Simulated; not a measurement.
**CH5InNO radical: reading failed and doubtful runs**

3 inputs were typed for CH5InNO radical. Each is run as it stands; the log then has to tell whether the result can be used.

The runs use an electronic-structure code, Gaussian basis; the settings change from run to run.

**1. The molecule**

The structure was relaxed beforehand with PBE0-D4 in a triple-zeta def2 set. In takes a core potential in def2 sets; no spin-orbit term is included.

SMILES `C[O][In][NH2]`, 9 atoms, charge 0, spin multiplicity 2.

Atoms are counted from 1 here; the program's logs count them from 0.

Bond lengths: C1–O2 1.395 Å, C1–H5 1.099 Å, C1–H6 1.097 Å, C1–H7 1.099 Å, O2–In3 2.012 Å, In3–N4 2.070 Å, N4–H8 1.014 Å, N4–H9 1.016 Å. Angles: O2–C1–H5 113.1°, O2–C1–H6 108.6°, O2–C1–H7 112.8°, H5–C1–H6 107.2°, H5–C1–H7 107.7°, H6–C1–H7 107.2°, C1–O2–In3 128.0°, O2–In3–N4 109.3°, In3–N4–H8 113.5°, In3–N4–H9 111.0°, H8–N4–H9 107.4°.

**2. Try 1**

Input file in.yaml:

```yaml
crystal:
  periodic: [false, false, false]
  atoms:
    - {symbol: C, position_ang: [-1.748791, 2.580956, 2.108533]}
    - {symbol: O, position_ang: [-0.052848, 0.870952, 1.035650]}
    - {symbol: In, position_ang: [-0.398173, -1.021091, -2.243975]}
    - {symbol: N, position_ang: [2.826719, -3.148394, -2.857421]}
    - {symbol: H, position_ang: [-3.642688, 1.778732, 2.396597]}
    - {symbol: H, position_ang: [-1.030698, 3.142123, 3.970637]}
    - {symbol: H, position_ang: [-1.962730, 4.313413, 0.984312]}
    - {symbol: H, position_ang: [2.591808, -4.531759, -4.161674]}
    - {symbol: H, position_ang: [3.417421, -3.984932, -1.232640]}
basis:
  gaussian: {orbitals: def2-mTZVP, final_grid: {core_spheres: 8, valence_spheres: 7, degree: 23}, nuclear_model: gaussian}
total_charge: 1
hamiltonian: {xc: {name: LC-wPBE}}
scf: {lower_state_search: full}
```

Run with:

```bash
$ dft run in.yaml --threads 4 --pin off --events-out ev --progress --plain --max-ram 10444MiB
```

Log:

```text
Functional definition: LC-wPBE
  name "LC-wPBE"
  cite "Vydrov & Scuseria, J. Chem. Phys. 125, 234109 (2006) doi:10.1063/1.2409292"
  cite "Heyd & Scuseria, J. Chem. Phys. 120, 7274 (2004) doi:10.1063/1.1668634"
  cite "Ernzerhof & Perdew, J. Chem. Phys. 109, 3313 (1998) doi:10.1063/1.476928"
  cite "Perdew, Burke & Ernzerhof, Phys. Rev. Lett. 77, 3865 (1996) doi:10.1103/PhysRevLett.77.3865"
  parent pbe
  parameter omega = 0.4/bohr
  exchange = pbe_x_sr(omega) + exact_x_lr(omega)
  correlation = pbe_c
1058 factors; their error is unknown
400 factors; integrals over basis functions are off by at most 3.0e-5 eV
mean field evaluation 1: about -9716.1728 eV, gradient 1.5e2 eV
mean field evaluation 2: about -9095.3250 eV, gradient 2.9e2 eV
mean field evaluation 4: about -9417.6985 eV, gradient 2.3e2 eV
mean field evaluation 8: about -9754.8232 eV, gradient 5.9e1 eV
mean field evaluation 16: about -9787.0873 eV, gradient 1.8e0 eV
mean field evaluation 32: about -9787.1177 eV, gradient 4.2e-4 eV
mean field evaluation 64: about -9787.1117 eV, gradient 3.3e-1 eV
mean field evaluation 96: about -9762.0021 eV, gradient 5.2e1 eV
mean field evaluation 128: about -9786.8956 eV, gradient 7.0e0 eV
mean field -9787.11765427 eV, -359.6699398480 hartree, gradient 2.7e-6 eV, S^2 0.000000; 5 other end points of the search recorded, 0 dependent functions left out
reference -9787.11765428 eV, -359.6699398483 hartree; 23, 23 occupied and 90, 90 virtual orbitals, 1058 factors
Total energy: -9787.11765428 eV, -359.6699398483 hartree
```

Run time: 6 s. Hardware: 4 threads of Arm Neoverse V2, shared host.

What is wrong: The run converged, but a converged run isn't a right one. The coordinates are in bohr but typed as ångström. The shortest distance is 1.92 Å (N4–H8), against 1.01 Å in the relaxed molecule. It also asks for charge 1 and multiplicity 1, another species or state than the molecule above. Its energy is no property of the relaxed molecule. Cure: take the coordinates from the file in ångström, and set charge and spin to those of the species named.

**3. Try 2**

Input file in.yaml:

```yaml
crystal:
  periodic: [false, false, false]
  atoms:
    - {symbol: C, position_ang: [-1.090179, 1.442069, 1.009154]}
    - {symbol: O, position_ang: [0.045237, 0.432355, 0.660048]}
    - {symbol: In, position_ang: [-0.176673, -0.460721, -1.120320]}
    - {symbol: N, position_ang: [1.571400, -1.712091, -1.396122]}
    - {symbol: H, position_ang: [-2.080655, 0.890981, 1.120331]}
    - {symbol: H, position_ang: [-0.478351, 1.682271, 2.013103]}
    - {symbol: H, position_ang: [-0.979117, 2.269594, 0.362020]}
    - {symbol: H, position_ang: [1.384370, -2.456139, -2.115326]}
    - {symbol: H, position_ang: [1.945325, -2.072960, -0.680718]}
basis:
  gaussian: {orbitals: def2-TZVP}
total_charge: 1
hamiltonian: {xc: {name: B3LYP}, dispersion: d3bj}
accuracy: high
relax: {f_tol: 0.001, max_steps: 3}
output: {forces: true}
```

The command is unchanged.

Log:

```text
Functional definition: B3LYP
  name "B3LYP"
  cite "Stephens, Devlin, Chabalowski & Frisch, J. Phys. Chem. 98, 11623 (1994) doi:10.1021/j100096a001"
  cite "Becke, Phys. Rev. A 38, 3098 (1988) doi:10.1103/PhysRevA.38.3098"
  cite "Lee, Yang & Parr, Phys. Rev. B 37, 785 (1988) doi:10.1103/PhysRevB.37.785"
  cite "Vosko, Wilk & Nusair, Can. J. Phys. 58, 1200 (1980) doi:10.1139/p80-159"
  parameter a0 = 0.2
  parameter ax = 0.72
  parameter ac = 0.81
  exchange = (1 - a0 - ax)*slater_x + ax*b88_x + a0*exact_x
  correlation = (1 - ac)*vwn_rpa_c + ac*lyp_c
3595 factors; integrals over basis functions are off by at most 2.1e-9 eV
mean field evaluation 1: about -9788.5794 eV, gradient 1.3e2 eV
mean field evaluation 2: about -9568.7212 eV, gradient 2.7e2 eV
mean field evaluation 4: about -9810.1217 eV, gradient 8.0e1 eV
mean field evaluation 8: about -9823.3537 eV, gradient 6.6e-1 eV
mean field evaluation 16: about -9823.4115 eV, gradient 1.9e-3 eV
mean field -9823.41145855 eV, -361.0037125543 hartree, gradient 2.6e-8 eV, S^2 0.000000; 0 other end points of the search recorded, 0 dependent functions left out
the calculation of the forces begins
reference -9823.41150347 eV, -361.0037142051 hartree; 23, 23 occupied and 150, 150 virtual orbitals, 3595 factors
relax step   1: F+E_penalty+E_count = -9823.68355130 eV  Δ(F+E_penalty+E_count) = +0.000e0 eV  max|allowed force component| = 9.236e0 eV/Å  Δτ_max = 0.0000 Å  (40 SCF iters, accepted)
these checks for a lower state are left out or cut short: starts, cluster_reference, orbital_swaps, neighbouring_geometries, increment
3607 factors; integrals over basis functions are off by at most 2.8e-9 eV
mean field evaluation 32: about -9825.0473 eV, gradient 7.6e-1 eV
mean field -9825.11490504 eV, -361.0663130580 hartree, gradient 2.0e-8 eV, S^2 0.000000; 0 other end points of the search recorded, 0 dependent functions left out
the calculation of the forces begins
reference -9825.11495044 eV, -361.0663147267 hartree; 23, 23 occupied and 150, 150 virtual orbitals, 3607 factors
relax step   2: F+E_penalty+E_count = -9825.38007335 eV  Δ(F+E_penalty+E_count) = -1.697e0 eV  max|allowed force component| = 1.708e0 eV/Å  Δτ_max = 0.1946 Å  (52 SCF iters, accepted)
these checks for a lower state are left out or cut short: starts, cluster_reference, orbital_swaps, neighbouring_geometries, increment
3611 factors; integrals over basis functions are off by at most 3.0e-9 eV
mean field -9825.48957815 eV, -361.0800820411 hartree, gradient 5.2e-8 eV, S^2 0.000000; 0 other end points of the search recorded, 0 dependent functions left out
the calculation of the forces begins
reference -9825.48962369 eV, -361.0800837147 hartree; 23, 23 occupied and 150, 150 virtual orbitals, 3611 factors
relax step   3: F+E_penalty+E_count = -9825.75126765 eV  Δ(F+E_penalty+E_count) = -3.712e-1 eV  max|allowed force component| = 6.869e-1 eV/Å  Δτ_max = 0.1930 Å  (47 SCF iters, accepted)
Error: geometry relaxation did not converge after 3 steps: max|allowed force component| = 6.87e-1 eV/Å (threshold 1.0e-3). Raise `relax.max_steps` over both its present limit and 3, loosen `relax.f_tol`, or start from a geometry closer to equilibrium. Where this run's directory can be resumed (`checkpoint.write`), a resume goes on for up to `relax.max_steps` more
```

Run time: 26 s. Hardware: 4 threads of Arm Neoverse V2, shared host; peak memory 0.97 GiB.

What is wrong: It stopped unconverged. The relaxation is allowed too few steps for its threshold. The start was also shaken off the relaxed geometry, so there is far to go. It also asks for charge 1 and multiplicity 1, another species or state than the molecule above. Cure: raise relax.max_steps, and set charge and spin to those of the species named.

**4. Try 3**

Input file in.yaml:

```yaml
crystal:
  periodic: [false, false, false]
  atoms:
    - {symbol: C, position_ang: [-0.925420, 1.365782, 1.115787]}
    - {symbol: O, position_ang: [-0.027966, 0.460888, 0.548042]}
    - {symbol: In, position_ang: [-0.210704, -0.540338, -1.187460]}
    - {symbol: N, position_ang: [1.495835, -1.666058, -1.512081]}
    - {symbol: H, position_ang: [-1.927627, 0.941264, 1.268224]}
    - {symbol: H, position_ang: [-0.545422, 1.662739, 2.101170]}
    - {symbol: H, position_ang: [-1.038632, 2.282559, 0.520875]}
    - {symbol: H, position_ang: [1.371525, -2.398102, -2.202262]}
    - {symbol: H, position_ang: [1.808421, -2.108734, -0.652285]}
basis:
  gaussian: {orbitals: def2-mTZVP}
magnetization: {spin_polarized: true, initial_magnetization: 2}
hamiltonian: {xc: {name: LC-wPBE}}
```

The command is unchanged.

Log:

```text
Error: a molecule whose nuclei and cores have a total charge of 47 cannot have a net charge of 0 together with 2 unpaired electrons
```

Wall time 0.05 s (4 threads of Arm Neoverse V2, shared host).

**Diagnosis.** Refused before any calculation. The number of unpaired electrons doesn't fit the electron count. Cure: make charge and initial_magnetization agree: an even electron count takes an even number of unpaired electrons.

**5. How the tries ended**

| try | level | ended | cause | time |
| --- | --- | --- | --- | --- |
| 1 | LC-wPBE/def2-mTZVP | converged | the coordinates are in bohr but typed as ångström | 6 s |
| 2 | B3LYP/def2-TZVP | not converged | the relaxation is allowed too few steps for its threshold | 26 s |
| 3 | LC-wPBE/def2-mTZVP | refused | the number of unpaired electrons doesn't fit the electron count | 0.05 s |

1 converged, 1 not converged, 1 refused. A refusal costs next to no computing time. The dangerous case is the input that converges on a wrong geometry, charge, spin, basis or grid: often only a look at the input shows it.
